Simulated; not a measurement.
**YIn3: antiphase boundaries**

The question, for YIn3: the energy of an antiphase boundary. The parent is relaxed first.

Program: an electronic-structure code. Level of theory: DFT PBE, scalar-relativistic, plane waves, PAW. These are calculated values, not measurements.

2 further runs of the same task are left out: 2 that didn't finish.

**1. The system as given**

The structure is cubic, space group Pm-3m (No. 221). Conventional cell: a = 4.600 Å, b = 4.600 Å, c = 4.600 Å, α = 90.00°, β = 90.00°, γ = 90.00°. Y (site symmetry m-3m) is surrounded by 12 In at 3.25 Å. In (site symmetry 4/mmm) is surrounded by 4 Y at 3.25 Å and 8 In at 3.25 Å.

Coordinates:

```xyz
4
Lattice="4.6000 0.0000 0.0000 0.0000 4.6000 0.0000 0.0000 0.0000 4.6000" Properties=species:S:1:pos:R:3 pbc="T T T"
Y     0.0000    0.0000    0.0000
In    0.0000    2.3000    2.3000
In    2.3000    0.0000    2.3000
In    2.3000    2.3000    0.0000
```

Source of the structure: the Crystallography Open Database.

**2. Probe: one point at the start**

Input file input.yaml:

```yaml
crystal:
  lattice:
    - [4.6, 0.0, 0.0]
    - [0.0, 4.6, 0.0]
    - [0.0, 0.0, 4.6]
  atoms:
    - { symbol: "Y", position: [0.0, 0.0, 0.0] }
    - { symbol: In, position: [0.0, 0.5, 0.5] }
    - { symbol: In, position: [0.5, 0.0, 0.5] }
    - { symbol: In, position: [0.5, 0.5, 0.0] }
basis:
  ecutwfc: 420
kpoints:
  mp_grid: { grid: [4, 4, 4] }
hamiltonian:
  xc: pbe
scf:
  occupations: { method: gaussian, width: 0.1 }
output:
  forces: true
  stress: true
  eigenvalues: true
```

Command:

```sh
> dft run input.yaml --threads 4 --pin off --max-ram 9216MiB --backend cpu --events-out ev --progress --plain --runs-dir out
```

What it wrote (excerpt; [...] marks lines left out):

```text
Warning: RAYON_NUM_THREADS=4 ignored (pool sized by the plan → 4); use --threads N
[...]
Pseudopotentials: kind: paw
Pseudopotential: Y, paw, valence charge 11, recommended cutoff 420 eV (normal), Y.paw
Pseudopotential: In, paw, valence charge 13, recommended cutoff 420 eV (normal), In.paw
Functional definition: PBE
[...]
Crystal: 4 atoms, lattice volume = 97.336 Å³
Basis set: ecut = 420 eV, 1935 PW (Γ), exchange–correlation on 64×64×64 points (8 copies of the dense FFT grid, shifted against one another)
Bands: 30, of which v1, the nominal top of the filled ones, is band 25 counted from 1 (24 counted from 0)
Symmetry: 48 space group operations
Space group: Pm-3m (ITA 221), of the structure as read, at distance tolerance 4.6e-5 Å
[...]
SCF converged after 6 iterations
Free energy (F): -20643.968811 eV
[...]
E sigma→0 (E₀):  -20643.961090 eV
Entropy (-TS):   -0.015444 eV (-3.861 meV/atom)
Fermi energy:    11.948037 eV
[...]
--- Forces (eV/Å), atoms counted from 1 ---
  atom   1  Y     -0.00000000     0.00000000    -0.00000000
  atom   2  In     0.00000000    -0.00000000    -0.00000000
  atom   3  In     0.00000000    -0.00000000     0.00000000
  atom   4  In     0.00000000    -0.00000000    -0.00000000
[...]
--- Stress (GPa, compression-positive) ---
        2.517628      -0.000000       0.000000
        0.000000       2.517628       0.000000
        0.000000       0.000000       2.517628
  P = ⅓ Tr σ = 2.5176 GPa (25.176 kbar)
--- Band table (eV; the first three rows and the last of 10) ---
[...]
```

It took 1.1 s on 4 threads of Arm Neoverse V1, shared host; peak memory 0.38 GiB.

The probe gives pressure 2.5 GPa, largest force 0.00 eV/Å, gap on this mesh none (metal). By this gap the next run takes a mesh of 10×10×10.

**3. The relaxation**

Edit input.yaml of step 2 so:

```diff
@@ -13,3 +13,3 @@
 kpoints:
-  mp_grid: { grid: [4, 4, 4] }
+  mp_grid: { grid: [10, 10, 10] }
 hamiltonian:
@@ -22 +22,6 @@
   eigenvalues: true
+relax:
+  adjacent_minimum: "off"
+  f_tol: 0.005
+  max_steps: 80
+  cell: { stress_tol: 0.05 }
```

Command:

```sh
> dft run input.yaml --threads 4 --pin off --max-ram 9216MiB --backend cpu --events-out ev --progress --plain --runs-dir out
```

What it wrote:

```text
Warning: RAYON_NUM_THREADS=4 ignored (pool sized by the plan → 4); use --threads N
Engine: dft, aarch64-unknown-linux-gnu
[... 4 set-up lines as earlier in the session ...]
  parameter kappa = 0.804
  parameter beta = 0.06672455060314922
  exchange = pbe_x(kappa = kappa, mu = beta*pi^2/3)
  correlation = pbe_c(beta = beta)
Crystal: 4 atoms, lattice volume = 97.336 Å³
Basis set: ecut = 420 eV, 1935 PW (Γ), exchange–correlation on 64×64×64 points (8 copies of the dense FFT grid, shifted against one another)
Bands: 30, of which v1, the nominal top of the filled ones, is band 25 counted from 1 (24 counted from 0)
[... 2 set-up lines as earlier in the session ...]
k-points: 56 of 1000
Non-local potential: Y, projectors of the file, l = 0: 3, l = 1: 2, l = 2: 2, l = 3: 1
Non-local potential: In, projectors of the file, l = 0: 2, l = 1: 2, l = 2: 2, l = 3: 2
PAW form: soft (Blöchl's): semilocal exchange-correlation on the pseudo side does not see the compensation charge
PAW one-centre angular grid: Y, 590 points (default); XC on 64 Gauss nodes
PAW one-centre angular grid: In, 590 points (default); XC on 64 Gauss nodes
Initial density: superposition of atomic densities (neutral atoms: chi_scale 0, normalization atom), corrected by the library's trained network
Initial wavefunctions: pseudopotential atomic-orbital guess
Functional: x = pbe(κ = 0.804, μ = 0.2195149727645171), c = pbe(β = 0.06672455060314922)
SCF iter   1: F=—  HF=-20643.921413 eV  |F-HF|=—  |Δ(HF+E_count)|=         —  Δρ=2.69e-3  dr2=2.73e-2  ethr=1.77e-3  ⟨swp⟩=6.0  Hψ=6688  notcnv=0
preconditioner: auto → Kerker (q_TF=auto, 2.442 Å⁻¹)  [metal: Δε(μ)=0.050 eV  Ē_g=14.877 eV  σ=0.100 eV  W_gap=0.27  n_scr=26 (ndim 8)  ℏωp=26.1 eV  f_vac=0.000  D(μ)=1.94/eV (n_scr^D=6)]
SCF iter   2: F=—  HF=-20643.917783 eV  |F-HF|=—  |Δ(HF+E_count)|=   3.63e-3  Δρ=1.82e-3  dr2=1.21e-2  ethr=5.46e-5  ⟨swp⟩=1.0  Hψ=2131  notcnv=0
SCF iter   3: F=—  HF=-20643.914412 eV  |F-HF|=—  |Δ(HF+E_count)|=   3.37e-3  Δρ=3.86e-4  dr2=2.92e-4  ethr=2.42e-5  ⟨swp⟩=2.0  Hψ=1992  notcnv=0  defer=1
SCF iter   4: F=—  HF=-20643.914352 eV  |F-HF|=—  |Δ(HF+E_count)|=   5.95e-5  Δρ=1.14e-4  dr2=1.71e-5  ethr=5.83e-7  ⟨swp⟩=3.0  Hψ=3044  notcnv=0  defer=1
SCF iter   5: F=—  HF=-20643.914340 eV  |F-HF|=—  |Δ(HF+E_count)|=   1.24e-5  Δρ=3.43e-5  dr2=1.40e-6  ethr=3.42e-8  ⟨swp⟩=2.1  Hψ=2813  notcnv=0  defer=1
SCF iter   6: F=-20643.914340 eV  HF=-20643.914340 eV  |F-HF|=2.90e-8  |Δ(HF+E_count)|=   4.28e-7  Δρ=7.96e-6  dr2=7.20e-8  ethr=2.00e-10  ⟨swp⟩=5.2  Hψ=7147  notcnv=0
SCF 1 converged in 6 iterations: F = -20643.914340 eV  dr2 = 7.20e-8
relax step   1: F+E_penalty+E_count = -20643.91434028 eV  Δ(F+E_penalty+E_count) = +0.000e0 eV  max|allowed force component| = 6.962e-29 eV/Å  Δτ_max = 0.0000 Å  P = +1.967 GPa  Ω = 97.336 Å³  (6 SCF iters, dr2 threshold 1.00e-7 eV, accepted)
Crystal: 4 atoms, lattice volume = 102.151 Å³
Basis set: ecut = 420 eV, 2007 PW (Γ), exchange–correlation on 64×64×64 points (8 copies of the dense FFT grid, shifted against one another)
Initial density: handed on by an earlier stage of this run
Initial wavefunctions: those handed on with the density
iter 1 solved again at ethr=6.83e-5 eV; its pass at ethr=3.10e-3 eV (dr2=3.41e-2 eV) is discarded
SCF iter   1: F=—  HF=-20643.939262 eV  |F-HF|=—  |Δ(HF+E_count)|=         —  Δρ=2.96e-3  dr2=3.47e-2  ethr=6.83e-5  ⟨swp⟩=1.0  Hψ=9132  notcnv=0
preconditioner: auto → Kerker (q_TF=auto, 2.422 Å⁻¹)  [metal: Δε(μ)=0.026 eV  Ē_g=14.862 eV  σ=0.100 eV  W_gap=0.14  n_scr=26 (ndim 8)  ℏωp=25.5 eV  f_vac=0.000  D(μ)=2.23/eV (n_scr^D=18)]
SCF iter   2: F=—  HF=-20643.932789 eV  |F-HF|=—  |Δ(HF+E_count)|=   6.47e-3  Δρ=1.76e-3  dr2=1.20e-2  ethr=6.83e-5  ⟨swp⟩=1.8  Hψ=1757  notcnv=0
SCF iter   3: F=—  HF=-20643.929534 eV  |F-HF|=—  |Δ(HF+E_count)|=   3.26e-3  Δρ=2.99e-4  dr2=2.43e-4  ethr=2.40e-5  ⟨swp⟩=2.0  Hψ=2018  notcnv=0
SCF iter   4: F=—  HF=-20643.929464 eV  |F-HF|=—  |Δ(HF+E_count)|=   6.99e-5  Δρ=1.08e-4  dr2=2.13e-5  ethr=4.85e-7  ⟨swp⟩=2.5  Hψ=2618  notcnv=0
SCF iter   5: F=—  HF=-20643.929462 eV  |F-HF|=—  |Δ(HF+E_count)|=   2.14e-6  Δρ=3.24e-5  dr2=2.15e-6  ethr=4.26e-8  ⟨swp⟩=2.1  Hψ=2622  notcnv=0
SCF iter   6: F=-20643.929462 eV  HF=-20643.929462 eV  |F-HF|=1.72e-8  |Δ(HF+E_count)|=   1.11e-7  Δρ=8.17e-6  dr2=1.06e-7  ethr=8.00e-10  ⟨swp⟩=6.6  Hψ=6697  notcnv=0
SCF 2 converged in 6 iterations: F = -20643.929462 eV  dr2 = 1.06e-7
relax step   2: F+E_penalty+E_count = -20643.92946174 eV  Δ(F+E_penalty+E_count) = -1.512e-2 eV  max|allowed force component| = 7.067e-29 eV/Å  Δτ_max = 0.0000 Å  P = -0.766 GPa  Ω = 102.151 Å³  energy of the carried Pulay correction = -1.055e-3 eV  (6 SCF iters, dr2 threshold 4.00e-7 eV, accepted)
Crystal: 4 atoms, lattice volume = 100.754 Å³
iter 1 solved again at ethr=5.06e-6 eV; its pass at ethr=3.10e-3 eV (dr2=2.53e-3 eV) is discarded
SCF iter   1: F=—  HF=-20643.934109 eV  |F-HF|=—  |Δ(HF+E_count)|=         —  Δρ=8.27e-4  dr2=2.63e-3  ethr=5.06e-6  ⟨swp⟩=1.9  Hψ=8571  notcnv=0
preconditioner: auto → Kerker (q_TF=auto, 2.428 Å⁻¹)  [metal: Δε(μ)=0.015 eV  Ē_g=14.784 eV  σ=0.100 eV  W_gap=0.08  n_scr=26 (ndim 8)  ℏωp=25.6 eV  f_vac=0.000  D(μ)=2.10/eV (n_scr^D=18)]
SCF iter   2: F=—  HF=-20643.933615 eV  |F-HF|=—  |Δ(HF+E_count)|=   4.94e-4  Δρ=4.88e-4  dr2=8.92e-4  ethr=5.06e-6  ⟨swp⟩=1.8  Hψ=1762  notcnv=0
SCF iter   3: F=—  HF=-20643.933376 eV  |F-HF|=—  |Δ(HF+E_count)|=   2.40e-4  Δρ=8.69e-5  dr2=2.05e-5  ethr=1.78e-6  ⟨swp⟩=2.0  Hψ=2016  notcnv=0
SCF iter   4: F=—  HF=-20643.933350 eV  |F-HF|=—  |Δ(HF+E_count)|=   2.59e-5  Δρ=3.08e-5  dr2=1.72e-6  ethr=4.10e-8  ⟨swp⟩=2.5  Hψ=2609  notcnv=0
SCF iter   5: F=-20643.933350 eV  HF=-20643.933350 eV  |F-HF|=4.06e-8  |Δ(HF+E_count)|=   2.10e-7  Δρ=9.00e-6  dr2=1.61e-7  ethr=8.00e-10  ⟨swp⟩=5.9  Hψ=6668  notcnv=0
SCF 3 converged in 5 iterations: F = -20643.933350 eV  dr2 = 1.61e-7
relax step   3: F+E_penalty+E_count = -20643.93334969 eV  Δ(F+E_penalty+E_count) = -3.888e-3 eV  max|allowed force component| = 1.269e-29 eV/Å  Δτ_max = 0.0000 Å  P = -0.049 GPa  Ω = 100.754 Å³  energy of the carried Pulay correction = -7.578e-4 eV  (5 SCF iters, dr2 threshold 4.00e-7 eV, accepted)
Initial wavefunctions: pseudopotential atomic-orbital guess (no wavefunctions were taken with the density)
iter 1 solved again at ethr=7.17e-9 eV; its pass at ethr=3.10e-3 eV (dr2=3.58e-6 eV) is discarded
SCF iter   1: F=—  HF=-20643.934110 eV  |F-HF|=—  |Δ(HF+E_count)|=         —  Δρ=6.06e-5  dr2=8.58e-7  ethr=7.17e-9  ⟨swp⟩=4.0  Hψ=11996  notcnv=0
preconditioner: auto → Kerker (q_TF=auto, 2.428 Å⁻¹)  [metal: Δε(μ)=0.007 eV  Ē_g=14.808 eV  σ=0.100 eV  W_gap=0.04  n_scr=26 (ndim 8)  ℏωp=25.6 eV  f_vac=0.000  D(μ)=2.12/eV (n_scr^D=18)]
SCF iter   2: F=—  HF=-20643.934091 eV  |F-HF|=—  |Δ(HF+E_count)|=   1.92e-5  Δρ=2.94e-5  dr2=2.35e-7  ethr=1.72e-9  ⟨swp⟩=2.0  Hψ=2520  notcnv=0
SCF iter   3: F=—  HF=-20643.934091 eV  |F-HF|=—  |Δ(HF+E_count)|=   9.80e-8  Δρ=7.29e-6  dr2=4.46e-8  ethr=4.70e-10  ⟨swp⟩=3.0  Hψ=3007  notcnv=0
SCF iter   4: F=—  HF=-20643.934091 eV  |F-HF|=—  |Δ(HF+E_count)|=   1.48e-9  Δρ=1.43e-6  dr2=4.17e-9  ethr=8.93e-11  ⟨swp⟩=2.1  Hψ=2188  notcnv=0
SCF iter   5: F=—  HF=-20643.934091 eV  |F-HF|=—  |Δ(HF+E_count)|=  8.00e-11  Δρ=2.40e-7  dr2=1.08e-10  ethr=8.34e-12  ⟨swp⟩=2.0  Hψ=2028  notcnv=0
SCF iter   6: F=-20643.934091 eV  HF=-20643.934091 eV  |F-HF|=3.64e-12  |Δ(HF+E_count)|=  2.18e-11  Δρ=6.10e-8  dr2=1.75e-12  ethr=1.00e-12  ⟨swp⟩=4.2  Hψ=5561  notcnv=0
SCF 4 converged in 6 iterations: F = -20643.934091 eV  dr2 = 1.75e-12
relax step   4: F+E_penalty+E_count = -20643.93409127 eV  Δ(F+E_penalty+E_count) = -7.416e-4 eV  max|allowed force component| = 1.210e-29 eV/Å  Δτ_max = 0.0000 Å  P = -0.052 GPa  Ω = 100.754 Å³  stress off target by 5.20e-2 GPa  SCF on the basis re-selected at this cell (its energy is not comparable with the rows above)  (6 SCF iters)
basis re-selected at this cell: Δ(F+E_penalty+E_count) = -7.416e-4 eV, ΔP = -0.003 GPa vs the last step (what re-selecting the basis moved, of the pressure what is left beyond the Pulay correction that the steps carried, after the strain that the cell walked since its last selection, with what the two solves' SCF thresholds leave and, on support functions, any second-order correction that the steps lacked; it is no measure of the basis error at this ecutwfc). This SCF's stress stands 5.20e-2 GPa from its target on what of the cell is left free (relax.cell.stress_tol is 5.00e-2 GPa) and its largest allowed force component is 1.21e-29 eV/Å (relax.f_tol is 5.00e-3 eV/Å): not within both, so this SCF does not close the relaxation
Crystal: 4 atoms, lattice volume = 100.659 Å³
iter 1 solved again at ethr=2.19e-8 eV; its pass at ethr=3.10e-3 eV (dr2=1.09e-5 eV) is discarded
SCF iter   1: F=—  HF=-20643.934151 eV  |F-HF|=—  |Δ(HF+E_count)|=         —  Δρ=5.72e-5  dr2=1.26e-5  ethr=2.19e-8  ⟨swp⟩=2.1  Hψ=8383  notcnv=0
preconditioner: auto → Kerker (q_TF=auto, 2.428 Å⁻¹)  [metal: Δε(μ)=0.009 eV  Ē_g=14.810 eV  σ=0.100 eV  W_gap=0.05  n_scr=26 (ndim 8)  ℏωp=25.6 eV  f_vac=0.000  D(μ)=2.12/eV (n_scr^D=18)]
SCF iter   2: F=—  HF=-20643.934133 eV  |F-HF|=—  |Δ(HF+E_count)|=   1.80e-5  Δρ=3.36e-5  dr2=4.23e-6  ethr=2.19e-8  ⟨swp⟩=1.9  Hψ=1776  notcnv=0
SCF iter   3: F=—  HF=-20643.934128 eV  |F-HF|=—  |Δ(HF+E_count)|=   5.12e-6  Δρ=6.31e-6  dr2=1.13e-7  ethr=8.46e-9  ⟨swp⟩=2.0  Hψ=2016  notcnv=0
SCF iter   4: F=—  HF=-20643.934128 eV  |F-HF|=—  |Δ(HF+E_count)|=   2.61e-8  Δρ=2.17e-6  dr2=8.69e-9  ethr=2.26e-10  ⟨swp⟩=2.1  Hψ=2200  notcnv=0
SCF iter   5: F=-20643.934128 eV  HF=-20643.934128 eV  |F-HF|=1.53e-10  |Δ(HF+E_count)|=  9.75e-10  Δρ=6.32e-7  dr2=7.57e-10  ethr=1.35e-11  ⟨swp⟩=4.0  Hψ=5047  notcnv=0
SCF 5 converged in 5 iterations: F = -20643.934128 eV  dr2 = 7.57e-10
relax step   5: F+E_penalty+E_count = -20643.93412770 eV  Δ(F+E_penalty+E_count) = -3.643e-5 eV  max|allowed force component| = 1.777e-29 eV/Å  Δτ_max = 0.0000 Å  P = -0.001 GPa  Ω = 100.659 Å³  energy of the carried Pulay correction = +2.068e-5 eV  (5 SCF iters, dr2 threshold 6.77e-9 eV, accepted)
iter 1 solved again at ethr=6.81e-9 eV; its pass at ethr=3.10e-3 eV (dr2=3.40e-6 eV) is discarded
SCF iter   1: F=—  HF=-20643.934131 eV  |F-HF|=—  |Δ(HF+E_count)|=         —  Δρ=1.42e-6  dr2=1.09e-9  ethr=6.81e-9  ⟨swp⟩=4.1  Hψ=12013  notcnv=0
preconditioner: auto → Kerker (q_TF=auto, 2.428 Å⁻¹)  [metal: Δε(μ)=0.008 eV  Ē_g=14.811 eV  σ=0.100 eV  W_gap=0.05  n_scr=26 (ndim 8)  ℏωp=25.6 eV  f_vac=0.000  D(μ)=2.12/eV (n_scr^D=18)]
SCF iter   2: F=—  HF=-20643.934112 eV  |F-HF|=—  |Δ(HF+E_count)|=   1.90e-5  Δρ=7.67e-7  dr2=4.93e-10  ethr=2.18e-12  ⟨swp⟩=2.9  Hψ=3328  notcnv=0
SCF iter   3: F=—  HF=-20643.934112 eV  |F-HF|=—  |Δ(HF+E_count)|=  5.82e-11  Δρ=2.15e-7  dr2=1.01e-10  ethr=1.00e-12  ⟨swp⟩=2.5  Hψ=2487  notcnv=0
SCF iter   4: F=-20643.934112 eV  HF=-20643.934112 eV  |F-HF|=0.00e0  |Δ(HF+E_count)|=  7.28e-12  Δρ=7.56e-8  dr2=9.26e-12  ethr=1.00e-12  ⟨swp⟩=5.2  Hψ=5814  notcnv=0
SCF 6 converged in 4 iterations: F = -20643.934112 eV  dr2 = 9.26e-12
relax step   6: F+E_penalty+E_count = -20643.93411151 eV  Δ(F+E_penalty+E_count) = +1.619e-5 eV  max|allowed force component| = 1.216e-29 eV/Å  Δτ_max = 0.0000 Å  P = -0.001 GPa  Ω = 100.659 Å³  stress off target by 9.56e-4 GPa  SCF on the basis re-selected at this cell (its energy is not comparable with the rows above)  (4 SCF iters)
basis re-selected at this cell: Δ(F+E_penalty+E_count) = +1.619e-5 eV, ΔP = +0.000 GPa vs the last step (what re-selecting the basis moved, of the pressure what is left beyond the Pulay correction that the steps carried, after the strain that the cell walked since its last selection, with what the two solves' SCF thresholds leave and, on support functions, any second-order correction that the steps lacked; it is no measure of the basis error at this ecutwfc). This SCF's stress stands 9.56e-4 GPa from its target on what of the cell is left free (relax.cell.stress_tol is 5.00e-2 GPa) and its largest allowed force component is 1.22e-29 eV/Å (relax.f_tol is 5.00e-3 eV/Å): within both
SCF converged after 4 iterations
Free energy (F): -20643.934112 eV
Harris-Foulkes:  -20643.934112 eV  (|F-HF|=0.00e0)
Internal energy: -20643.923521 eV  (E = F + TS)
E sigma→0 (E₀):  -20643.928816 eV
Entropy (-TS):   -0.010591 eV (-2.648 meV/atom)
Fermi energy:    11.381831 eV
--- Per-component energies (eV) ---
  E_band       = -132.220288
  E_kinetic    = 1033.579445
  E_local      = -3687.720664  (includes V_loc(G=0)·N_el)
  E_nonlocal   = 1147.937471
  E_hartree    = 1415.367312
  E_xc         = -821.910536
  E_vxc        = -500.381683  (∫ρ·V_xc dr)
  E_paw        = -15285.538615  (= ΣΔE_a)
  E_vpaw       = -956.369503  (= ΣTr[D̂ρ^β])
  E_aug_tail   = 0.000082  (compensation charges beyond the density's cutoff)
  E_ewald      = -4445.638016
  E_smearing   = -0.010591  (= −TS)
  E_closure    = 0.000000  (closes the sum)
  Σ components = -20643.934112   (vs F -20643.934112, Δ=0.00e0)
--- Forces (eV/Å), atoms counted from 1 ---
  atom   1  Y     -0.00000000    -0.00000000    -0.00000000
  atom   2  In     0.00000000    -0.00000000     0.00000000
  atom   3  In    -0.00000000     0.00000000    -0.00000000
  atom   4  In     0.00000000    -0.00000000     0.00000000
  max |Σ_I F_I| component: 3.06e-29 eV/Å
--- Stress (GPa, compression-positive) ---
       -0.000956      -0.000000      -0.000000
       -0.000000      -0.000956      -0.000000
       -0.000000      -0.000000      -0.000956
  P = ⅓ Tr σ = -0.0010 GPa (-0.010 kbar)
--- Band table (eV; the first three rows and the last of 56) ---
  k-point 0: bands = ["-31.5083", "-11.5296", "-11.5296", "-11.5296", "-3.4263", "-3.4219", "-3.4219", "-3.4219", "-3.2398", "-3.2398", "-3.1064", "-3.1064", "-3.1064", "-3.0271", "-3.0271", "-2.8754", "-2.8572", "-2.8572", "-2.8572", "2.2075", "8.4920", "8.4920", "9.8112", "9.8112", "9.8112", "13.3345", "13.3345", "13.3345", "13.9993", "14.7706"]
  k-point 1: bands = ["-31.5083", "-11.5328", "-11.5298", "-11.5298", "-3.4192", "-3.4166", "-3.4098", "-3.4098", "-3.2370", "-3.2312", "-3.1091", "-3.1049", "-3.1049", "-3.0341", "-3.0269", "-2.8821", "-2.8719", "-2.8719", "-2.8572", "2.2859", "7.9145", "8.5529", "9.8319", "9.8319", "10.2676", "13.1673", "13.1673", "13.3394", "13.7894", "14.2429"]
  k-point 2: bands = ["-31.5081", "-11.5411", "-11.5303", "-11.5303", "-3.4118", "-3.3893", "-3.3744", "-3.3744", "-3.2292", "-3.2066", "-3.1164", "-3.1013", "-3.1013", "-3.0544", "-3.0264", "-2.9137", "-2.9137", "-2.9013", "-2.8571", "2.5194", "6.9391", "8.7363", "9.8807", "9.8807", "10.9557", "12.6985", "12.8959", "12.8959", "13.3525", "14.5627"]
  k-point 55: bands = ["-31.5064", "-11.5499", "-11.5499", "-11.5499", "-3.3090", "-3.3090", "-3.3090", "-3.3087", "-3.2375", "-3.2375", "-3.2375", "-3.0855", "-3.0855", "-3.0855", "-3.0552", "-3.0552", "-2.8840", "-2.8840", "-2.8840", "6.4371", "6.4371", "6.4371", "7.7652", "9.0010", "9.0010", "9.0010", "13.1256", "14.2262", "14.2262", "15.4543"]
--- Relaxed structure (4 steps of the walk, 4 accepted, 2 SCFs on fresh bases) ---
  F+E_penalty+E_count = -20643.93411151 eV   max|allowed force component| = 1.216e-29 eV/Å   (the final SCF, on the basis selected at the relaxed cell)
  cell:  # Å, volume = 100.6593 Å³
    - [4.651767254215766, 9.027796614315168e-36, -7.583349156024741e-34]
    - [9.027796614315168e-36, 4.651767254215766, -9.62964972193618e-35]
    - [-7.583349156024741e-34, -9.62964972193618e-35, 4.651767254215766]
  atoms:
    - { symbol: Y, position: [3.1401031701945965e-35, -1.689986081174254e-36, -8.72250880617301e-37] }
    - { symbol: In, position: [-1.0467010567306874e-35, 0.5, 0.5] }
    - { symbol: In, position: [0.5, 1.7990174411648458e-36, 0.5] }
    - { symbol: In, position: [0.5, 0.5, -3.987764947457556e-48] }
```

Run time: 14 s. Hardware: 4 threads of Arm Neoverse V1, shared host; peak memory 0.5 GiB.

Step by step:

```
step  E - E(step 1) (eV/cell)  largest force component (eV/Å)  pressure (GPa)  volume (Å³)
   1                   0.0000                          0.0000            1.97        97.34
   2                  -0.0151                          0.0000           -0.77       102.15
   3                  -0.0190                          0.0000           -0.05       100.75
   4                  -0.0198                          0.0000           -0.05       100.75
   5                  -0.0198                          0.0000            0.00       100.66
   6                  -0.0198                          0.0000            0.00       100.66
```

Step 1 is the start. Steps 4, 6 each repeat the geometry before them on a plane-wave basis chosen anew, so the energy can jump there without any move.

|  | before | after | change |
| --- | --- | --- | --- |
| a (Å) | 4.600 | 4.652 | +1.1 % |
| b (Å) | 4.600 | 4.652 | +1.1 % |
| c (Å) | 4.600 | 4.652 | +1.1 % |
| volume (Å³/atom) | 24.33 | 25.16 | +3.4 % |
| shortest distance (Å) | 3.253 | 3.289 | +1.1 % |
| space group (0.01 Å) | Pm-3m | Pm-3m | same |

Forces and stress were held to the start's 48 operations: a distortion of lower symmetry was not tested.

**4. A bulk reference on a matched mesh**

To let mesh errors cancel, the bulk is computed in a cell built on the (110) plane.

Input file input.yaml:

```yaml
crystal:
  lattice:
    - [4.6517672542, 0.0, 0.0]
    - [0.0, 6.5785923399, 0.0]
    - [0.0, 0.0, 6.5785923399]
  atoms:
    - { symbol: "Y", position: [0.0, 0.0, 0.0] }
    - { symbol: "Y", position: [0.0, 0.5, 0.5] }
    - { symbol: In, position: [0.5, 0.25, 0.25] }
    - { symbol: In, position: [0.5, 0.75, 0.75] }
    - { symbol: In, position: [0.5, 0.75, 0.25] }
    - { symbol: In, position: [0.5, 0.25, 0.75] }
    - { symbol: In, position: [0.0, 0.5, 1.0] }
    - { symbol: In, position: [0.0, 1.0, 0.5] }
basis:
  ecutwfc: 420
kpoints:
  mp_grid: { grid: [8, 6, 6] }
hamiltonian:
  xc: pbe
scf:
  occupations: { method: gaussian, width: 0.1 }
output:
  forces: true
  stress: true
  eigenvalues: true
```

Command:

```sh
> dft run input.yaml --threads 4 --pin off --max-ram 9216MiB --backend cpu --events-out ev --progress --plain --runs-dir out
```

What it wrote (excerpt; [...] marks lines left out):

```text
Warning: RAYON_NUM_THREADS=4 ignored (pool sized by the plan → 4); use --threads N
[...]
[... 4 set-up lines as earlier in the session ...]
[...]
Crystal: 8 atoms, lattice volume = 201.319 Å³
[...]
  atom   5  In    -0.00000000     0.00000000     0.00000000
  atom   6  In    -0.00000000     0.00000000     0.00000000
  atom   7  In    -0.00000000     0.00000000    -0.00000000
  atom   8  In    -0.00000000     0.00000000     0.00000000
[...]
--- Stress (GPa, compression-positive) ---
        0.151457      -0.000000      -0.000000
       -0.000000      -0.068977       0.000000
       -0.000000       0.000000      -0.068977
  P = ⅓ Tr σ = 0.0045 GPa (0.045 kbar)
--- Band table (eV; the first three rows and the last of 50) ---
[...]
```

Wall time 9.3 s (4 threads of Arm Neoverse V1, shared host); peak memory 0.85 GiB.

[end of part 1 of 3]
